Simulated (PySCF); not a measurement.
# Md, Md+: ionisation energy in cc-pVDZ-X2C

Each state of mendelevium is computed at each level; their differences give the ionisation energy. How far do the methods differ?

Program: PySCF 2.14.0. Level of theory: unrestricted determinants in a Gaussian basis, no spin-orbit coupling in the energies. These are calculated values, not measurements, unless marked.

**1. What is computed**

- Element: mendelevium (Z = 101)
- Basis: cc-pVDZ-X2C
- Hamiltonian: the spin-free X2C one-electron Hamiltonian (Gaussian nucleus)
- State 1: Md: [Rn] 5f13 7s2, 2F determinant
- State 2: Md+: [Rn] 5f13 7s1, high-spin 3F determinant
- Methods: M06-2X, TPSSh, revPBE

The outer shells:

Md [Rn] 5f13 7s2
```
[Rn] core
5f [↑↓][↑↓][↑↓][↑↓][↑↓][↑↓][↑ ]
7s [↑↓]
```

Md+ [Rn] 5f13 7s1
```
[Rn] core
5f [↑↓][↑↓][↑↓][↑↓][↑↓][↑↓][↑ ]
7s [↑ ]
```

One driver process ran all states and methods and kept the integrals in memory. Each run is shown as the PySCF script that is equivalent to it; the logs are those of the runs themselves. The driver starts from symmetry-adapted Hartree-Fock orbitals, holds the occupation by maximum overlap and uses a logarithmic radial grid for functionals, so a plain start would take other cycles.

The integrals over 100 functions and the set-up took 28 s of CPU time.

**2. Md, method by method**

**M06-2X**

input.py

```python
from pyscf import gto, scf, dft, mp, cc
import basis_set_exchange as bse
mol = gto.M(atom="Md 0 0 0", charge=0, spin=1, symmetry="D2h",
            basis=gto.basis.parse(bse.get_basis("cc-pVDZ-X2C", elements=["Md"], fmt="nwchem")),
            nucmod="G")
mf = dft.UKS(mol, xc="M062X").sfx2c1e()
mf.irrep_nelec = {'Ag': (13, 13), 'B1g': (3, 3), 'B2g': (3, 3), 'B3g': (3, 3), 'Au': (2, 2), 'B1u': (9, 9), 'B2u': (9, 9), 'B3u': (9, 8)}
mf.kernel()
```

Output:

```text
damping factor = 0
level_shift factor = 0
DIIS = <class 'pyscf.scf.diis.CDIIS'>
diis_start_cycle = 1
diis_space = 10
diis_damp = 0
SCF conv_tol = 1e-09
SCF conv_tol_grad = None
number electrons alpha = 51  beta = 50
XC functionals = M062X
    Y. Zhao and D. G. Truhlar.,  Theor. Chem. Acc. 120, 215 (2008)
    Y. Zhao and D. G. Truhlar.,  Theor. Chem. Acc. 120, 215 (2008)
cycle= 1 E= -35649.4033920711  delta_E= -0.0247  |g|= 0.112  |ddm|= 0.802
cycle= 2 E= -35649.4021937244  delta_E= 0.0012  |g|= 0.145  |ddm|= 0.128
cycle= 3 E= -35649.4047623794  delta_E= -0.00257  |g|= 0.0198  |ddm|= 0.065
cycle= 4 E= -35649.4048174164  delta_E= -5.5e-05  |g|= 0.000599  |ddm|= 0.00987
cycle= 5 E= -35649.4048177724  delta_E= -3.56e-07  |g|= 0.000158  |ddm|= 0.00326
cycle= 6 E= -35649.4048177898  delta_E= -1.74e-08  |g|= 4.2e-05  |ddm|= 0.000705
cycle= 7 E= -35649.4048177914  delta_E= -1.64e-09  |g|= 3.17e-06  |ddm|= 0.000307
cycle= 8 E= -35649.4048177915  delta_E= -5.82e-11  |g|= 7.45e-07  |ddm|= 2.59e-05
converged SCF energy = -35649.4048177915  <S^2> = 0.75100461  2S+1 = 2.0010044
```

It used 11 s of CPU time after the integrals (shared host).

Orbital energies by shell (radii are means over both spins):

```tsv
shell	electrons	mean orbital energy (eV)	spread (eV)	rms radius (bohr)
1s α	1	-145822.4	0	0.0131
1s β	1	-145822.4	0	0.0131
2s α	1	-28355.0	0	0.0534
2s β	1	-28355.0	0	0.0534
2p α	3	-22989.3	0.149	0.0517
2p β	3	-22989.3	0.135	0.0517
3s α	1	-7406.6	0	0.137
3s β	1	-7406.5	0	0.137
3p α	3	-5938.0	0.691	0.144
3p β	3	-5937.8	0.507	0.144
3d α	5	-4723.2	0.571	0.133
3d β	5	-4723.0	0.255	0.133
4s α	1	-2004.4	0	0.292
4s β	1	-2004.2	0	0.292
4p α	3	-1520.9	1.083	0.318
4p β	3	-1520.8	0.929	0.318
4d α	5	-1061.8	1.013	0.332
4d β	5	-1061.7	0.858	0.332
4f α	7	-614.78	1.235	0.322
4f β	7	-614.50	0.877	0.322
5s α	1	-471.62	0	0.589
5s β	1	-471.23	0	0.589
5p α	3	-311.58	2.083	0.668
5p β	3	-311.02	1.530	0.668
5d α	5	-152.13	1.899	0.783
5d β	5	-151.14	0.322	0.783
6s α	1	-69.767	0	1.31
6s β	1	-68.947	0	1.31
6p α	3	-30.597	1.273	1.66
6p β	3	-29.946	0.498	1.66
5f α	7	-10.215	2.078	1.21
5f β	6	-9.357	0.650	1.21
7s α	1	-5.131	0	4.15
7s β	1	-5.093	0	4.15
```

⟨S²⟩ = 0.751, ⟨L²⟩ = 12.02.

Spin-orbit coupling, absent here, splits the open shell strongly.

**TPSSh**

input.py, as changed from the run before:

```diff
@@ -5,3 +5,3 @@
             nucmod="G")
-mf = dft.UKS(mol, xc="M062X").sfx2c1e()
+mf = dft.UKS(mol, xc="TPSSH").sfx2c1e()
 mf.irrep_nelec = {'Ag': (13, 13), 'B1g': (3, 3), 'B2g': (3, 3), 'B3g': (3, 3), 'Au': (2, 2), 'B1u': (9, 9), 'B2u': (9, 9), 'B3u': (9, 8)}
```

Output:

```text
damping factor = 0
level_shift factor = 0
DIIS = <class 'pyscf.scf.diis.CDIIS'>
diis_start_cycle = 1
diis_space = 10
diis_damp = 0
SCF conv_tol = 1e-09
SCF conv_tol_grad = None
number electrons alpha = 51  beta = 50
XC functionals = TPSSH
    V. N. Staroverov, G. E. Scuseria, J. Tao, and J. P. Perdew.,  J. Chem. Phys. 119, 12129 (2003)
cycle= 1 E= -35644.6082901841  delta_E= -0.0162  |g|= 0.277  |ddm|= 0.524
cycle= 2 E= -35644.578793212  delta_E= 0.0295  |g|= 0.542  |ddm|= 0.441
cycle= 3 E= -35644.6183812822  delta_E= -0.0396  |g|= 0.00667  |ddm|= 0.242
cycle= 4 E= -35644.6183865235  delta_E= -5.24e-06  |g|= 0.00197  |ddm|= 0.00595
cycle= 5 E= -35644.618387141  delta_E= -6.17e-07  |g|= 9.05e-05  |ddm|= 0.0028
cycle= 6 E= -35644.6183871441  delta_E= -3.15e-09  |g|= 2.11e-05  |ddm|= 0.000208
cycle= 7 E= -35644.6183871443  delta_E= -1.75e-10  |g|= 3.23e-06  |ddm|= 6.53e-05
converged SCF energy = -35644.6183871443  <S^2> = 0.75083753  2S+1 = 2.0008374
```

It used 9.6 s of CPU time after the integrals (shared host).

**revPBE**

input.py, as changed from the run before:

```diff
@@ -5,3 +5,3 @@
             nucmod="G")
-mf = dft.UKS(mol, xc="TPSSH").sfx2c1e()
+mf = dft.UKS(mol, xc="PBE_R,PBE").sfx2c1e()
 mf.irrep_nelec = {'Ag': (13, 13), 'B1g': (3, 3), 'B2g': (3, 3), 'B3g': (3, 3), 'Au': (2, 2), 'B1u': (9, 9), 'B2u': (9, 9), 'B3u': (9, 8)}
```

Output:

```text
damping factor = 0
level_shift factor = 0
DIIS = <class 'pyscf.scf.diis.CDIIS'>
diis_start_cycle = 1
diis_space = 10
diis_damp = 0
SCF conv_tol = 1e-09
SCF conv_tol_grad = None
number electrons alpha = 51  beta = 50
XC functionals = PBE_R,PBE
    Y. Zhang and W. Yang.,  Phys. Rev. Lett. 80, 890 (1998)
    J. P. Perdew, K. Burke, and M. Ernzerhof.,  Phys. Rev. Lett. 77, 3865 (1996)
    J. P. Perdew, K. Burke, and M. Ernzerhof.,  Phys. Rev. Lett. 78, 1396 (1997)
cycle= 1 E= -35648.2823346418  delta_E= -0.0189  |g|= 0.339  |ddm|= 0.711
cycle= 2 E= -35648.22611111  delta_E= 0.0562  |g|= 0.723  |ddm|= 0.494
cycle= 3 E= -35648.2982941152  delta_E= -0.0722  |g|= 0.00723  |ddm|= 0.343
cycle= 4 E= -35648.2983056552  delta_E= -1.15e-05  |g|= 0.00224  |ddm|= 0.0115
cycle= 5 E= -35648.2983065393  delta_E= -8.84e-07  |g|= 0.000258  |ddm|= 0.00347
cycle= 6 E= -35648.2983065558  delta_E= -1.65e-08  |g|= 3e-05  |ddm|= 0.000616
cycle= 7 E= -35648.2983065561  delta_E= -2.47e-10  |g|= 2.05e-06  |ddm|= 4.18e-05
converged SCF energy = -35648.2983065561  <S^2> = 0.75075714  2S+1 = 2.000757
```

It used 4.8 s of CPU time after the integrals (shared host).

Radial density 4πr²ρ of Md at revPBE, without picture-change correction:

```tsv
r (bohr)	density	spin density
0.000292	19.1	0.000
0.000491	33.2	0.000
0.000825	53.9	0.000
0.00139	85.1	0.000
0.00233	123	0.000
0.00393	158	0.000
0.00661	165	0.000
0.0111	138	0.000
0.0187	140	0.001
0.0314	200	0.001
0.0529	172	0.003
0.0889	189	0.046
0.150	147	0.231
0.252	150	0.233
0.423	61.9	0.085
0.712	47.4	1.072
1.20	19.0	0.697
2.01	4.49	0.095
3.39	0.871	0.003
5.70	0.187	-0.001
9.58	0.00433	0.000
```

**3. Md+, method by method**

**M06-2X**

input.py

```python
from pyscf import gto, scf, dft, mp, cc
import basis_set_exchange as bse
mol = gto.M(atom="Md 0 0 0", charge=1, spin=2, symmetry="D2h",
            basis=gto.basis.parse(bse.get_basis("cc-pVDZ-X2C", elements=["Md"], fmt="nwchem")),
            nucmod="G")
mf = dft.UKS(mol, xc="M062X").sfx2c1e()
mf.irrep_nelec = {'Ag': (13, 12), 'B1g': (3, 3), 'B2g': (3, 3), 'B3g': (3, 3), 'Au': (2, 2), 'B1u': (9, 9), 'B2u': (9, 9), 'B3u': (9, 8)}
mf.kernel()
```

Output:

```text
damping factor = 0
level_shift factor = 0
DIIS = <class 'pyscf.scf.diis.CDIIS'>
diis_start_cycle = 1
diis_space = 10
diis_damp = 0
SCF conv_tol = 1e-09
SCF conv_tol_grad = None
number electrons alpha = 51  beta = 49
XC functionals = M062X
    Y. Zhao and D. G. Truhlar.,  Theor. Chem. Acc. 120, 215 (2008)
    Y. Zhao and D. G. Truhlar.,  Theor. Chem. Acc. 120, 215 (2008)
cycle= 1 E= -35649.1544639436  delta_E= -0.023  |g|= 0.115  |ddm|= 0.661
cycle= 2 E= -35649.1532451537  delta_E= 0.00122  |g|= 0.149  |ddm|= 0.208
cycle= 3 E= -35649.1559968956  delta_E= -0.00275  |g|= 0.0177  |ddm|= 0.0648
cycle= 4 E= -35649.1560412385  delta_E= -4.43e-05  |g|= 0.000591  |ddm|= 0.0235
cycle= 5 E= -35649.1560415341  delta_E= -2.96e-07  |g|= 0.000131  |ddm|= 0.00525
cycle= 6 E= -35649.1560415442  delta_E= -1.01e-08  |g|= 3.45e-05  |ddm|= 0.000766
cycle= 7 E= -35649.156041545  delta_E= -7.64e-10  |g|= 2.91e-06  |ddm|= 0.000194
converged SCF energy = -35649.156041545  <S^2> = 2.0020706  2S+1 = 3.0013801
```

CPU time 9.8 s on a shared host, the integrals not counted.

The occupied shells:

```tsv
shell	electrons	mean orbital energy (eV)	spread (eV)	rms radius (bohr)
1s α	1	-145829.4	0	0.0131
1s β	1	-145829.4	0	0.0131
2s α	1	-28362.0	0	0.0534
2s β	1	-28362.0	0	0.0534
2p α	3	-22996.3	0.150	0.0517
2p β	3	-22996.3	0.135	0.0517
3s α	1	-7413.6	0	0.137
3s β	1	-7413.4	0	0.137
3p α	3	-5945.0	0.690	0.144
3p β	3	-5944.8	0.508	0.144
3d α	5	-4730.2	0.570	0.133
3d β	5	-4730.0	0.256	0.133
4s α	1	-2011.4	0	0.292
4s β	1	-2011.2	0	0.292
4p α	3	-1527.9	1.083	0.318
4p β	3	-1527.8	0.930	0.318
4d α	5	-1068.8	1.013	0.332
4d β	5	-1068.7	0.860	0.332
4f α	7	-621.77	1.234	0.322
4f β	7	-621.47	0.879	0.322
5s α	1	-478.63	0	0.589
5s β	1	-478.18	0	0.589
5p α	3	-318.59	2.090	0.668
5p β	3	-317.99	1.534	0.668
5d α	5	-159.16	1.905	0.783
5d β	5	-158.12	0.330	0.783
6s α	1	-76.827	0	1.31
6s β	1	-75.890	0	1.31
6p α	3	-37.603	1.296	1.65
6p β	3	-36.916	0.511	1.65
5f α	7	-17.247	2.092	1.20
5f β	6	-16.354	0.667	1.20
7s α	1	-11.240	0	3.73
```

⟨S²⟩ = 2.002, ⟨L²⟩ = 12.02.

Spin-orbit coupling, absent here, splits the open shell strongly.

**TPSSh**

input.py, as changed from the run before:

```diff
@@ -5,3 +5,3 @@
             nucmod="G")
-mf = dft.UKS(mol, xc="M062X").sfx2c1e()
+mf = dft.UKS(mol, xc="TPSSH").sfx2c1e()
 mf.irrep_nelec = {'Ag': (13, 12), 'B1g': (3, 3), 'B2g': (3, 3), 'B3g': (3, 3), 'Au': (2, 2), 'B1u': (9, 9), 'B2u': (9, 9), 'B3u': (9, 8)}
```

Output:

```text
damping factor = 0
level_shift factor = 0
DIIS = <class 'pyscf.scf.diis.CDIIS'>
diis_start_cycle = 1
diis_space = 10
diis_damp = 0
SCF conv_tol = 1e-09
SCF conv_tol_grad = None
number electrons alpha = 51  beta = 49
XC functionals = TPSSH
    V. N. Staroverov, G. E. Scuseria, J. Tao, and J. P. Perdew.,  J. Chem. Phys. 119, 12129 (2003)
cycle= 1 E= -35644.3765807831  delta_E= -0.0146  |g|= 0.267  |ddm|= 0.375
cycle= 2 E= -35644.3511017916  delta_E= 0.0255  |g|= 0.515  |ddm|= 0.343
cycle= 3 E= -35644.3861271038  delta_E= -0.035  |g|= 0.0042  |ddm|=  0.2
cycle= 4 E= -35644.3861315078  delta_E= -4.4e-06  |g|= 0.0022  |ddm|= 0.00627
cycle= 5 E= -35644.386132503  delta_E= -9.95e-07  |g|= 0.000134  |ddm|= 0.0029
cycle= 6 E= -35644.3861325701  delta_E= -6.71e-08  |g|= 3.15e-05  |ddm|= 0.00143
cycle= 7 E= -35644.3861325742  delta_E= -4.11e-09  |g|= 9.42e-06  |ddm|= 0.000417
cycle= 8 E= -35644.3861325743  delta_E= -1.02e-10  |g|= 1.94e-06  |ddm|= 5.12e-05
converged SCF energy = -35644.3861325743  <S^2> = 2.0004741  2S+1 = 3.0003161
```

It used 11 s of CPU time after the integrals (shared host).

**revPBE**

input.py, as changed from the run before:

```diff
@@ -5,3 +5,3 @@
             nucmod="G")
-mf = dft.UKS(mol, xc="TPSSH").sfx2c1e()
+mf = dft.UKS(mol, xc="PBE_R,PBE").sfx2c1e()
 mf.irrep_nelec = {'Ag': (13, 12), 'B1g': (3, 3), 'B2g': (3, 3), 'B3g': (3, 3), 'Au': (2, 2), 'B1u': (9, 9), 'B2u': (9, 9), 'B3u': (9, 8)}
```

Output:

```text
damping factor = 0
level_shift factor = 0
DIIS = <class 'pyscf.scf.diis.CDIIS'>
diis_start_cycle = 1
diis_space = 10
diis_damp = 0
SCF conv_tol = 1e-09
SCF conv_tol_grad = None
number electrons alpha = 51  beta = 49
XC functionals = PBE_R,PBE
    Y. Zhang and W. Yang.,  Phys. Rev. Lett. 80, 890 (1998)
    J. P. Perdew, K. Burke, and M. Ernzerhof.,  Phys. Rev. Lett. 77, 3865 (1996)
    J. P. Perdew, K. Burke, and M. Ernzerhof.,  Phys. Rev. Lett. 78, 1396 (1997)
cycle= 1 E= -35648.0462597804  delta_E= -0.0173  |g|= 0.322  |ddm|= 0.471
cycle= 2 E= -35647.9997111059  delta_E= 0.0465  |g|= 0.672  |ddm|= 0.41
cycle= 3 E= -35648.0607970819  delta_E= -0.0611  |g|= 0.00976  |ddm|= 0.26
cycle= 4 E= -35648.0608202854  delta_E= -2.32e-05  |g|= 0.0032  |ddm|= 0.0139
cycle= 5 E= -35648.0608219734  delta_E= -1.69e-06  |g|= 0.000115  |ddm|= 0.00187
cycle= 6 E= -35648.0608219775  delta_E= -4.14e-09  |g|= 2.26e-05  |ddm|= 0.000214
cycle= 7 E= -35648.0608219778  delta_E= -2.76e-10  |g|= 3.93e-06  |ddm|= 7.5e-05
converged SCF energy = -35648.0608219778  <S^2> = 2.0003937  2S+1 = 3.0002625
```

It used 5.3 s of CPU time after the integrals (shared host).

Radial density 4πr²ρ of Md+ at revPBE, without picture-change correction:

```tsv
r (bohr)	density	spin density
0.000292	19.1	0.001
0.000491	33.2	0.001
0.000825	53.9	0.001
0.00139	85.1	0.002
0.00233	123	0.003
0.00393	158	0.003
0.00661	165	0.002
0.0111	138	0.000
0.0187	140	0.001
0.0314	200	0.005
0.0529	172	0.003
0.0889	189	0.051
0.150	147	0.224
0.252	150	0.232
0.423	61.9	0.108
0.712	47.4	1.051
1.20	19.0	0.709
2.01	4.40	0.250
3.39	0.565	0.369
5.70	0.0629	0.062
9.58	0.000104	0.000
```

**4. Differences of total energies**

Ionisation energy: Md [Rn] 5f13 7s2 (2F) → Md+ [Rn] 5f13 7s1 (3F).

```tsv
method	value (eV)	less the reference (eV)	CPU time, both states (s)
UHF	5.329	-1.251	
M06-2X	6.770	+0.190	21
TPSSh	6.320	-0.260	21
revPBE	6.462	-0.118	10
```

Reference: 6.58 ± 0.07 eV (semi-empirical (NIST evaluation); NIST Atomic Spectra Database, ionization energies). The reference lies between the lowest fine-structure levels, while these numbers refer to the centres of the terms.

The runs at UHF are not shown; their differences are listed all the same. Times are CPU seconds on a shared host without the integrals; correlated rows include their Hartree-Fock run, whose time holds the symmetry-adapted start and any spin-orbit constants, while functionals begin from orbitals already made.

**5. What came out**

| quantity | value |
| --- | --- |
| ionisation energy, Md | UHF 5.329, revPBE 6.462 eV; reference 6.58 ± 0.07 |

The methods span 1.441 eV, from UHF (5.329) to M06-2X (6.770). The reference is uncertain or not like for like (spin-orbit coupling or other relativistic terms), so no ranking of close methods is drawn. The basis is finite, and no extrapolation was made.
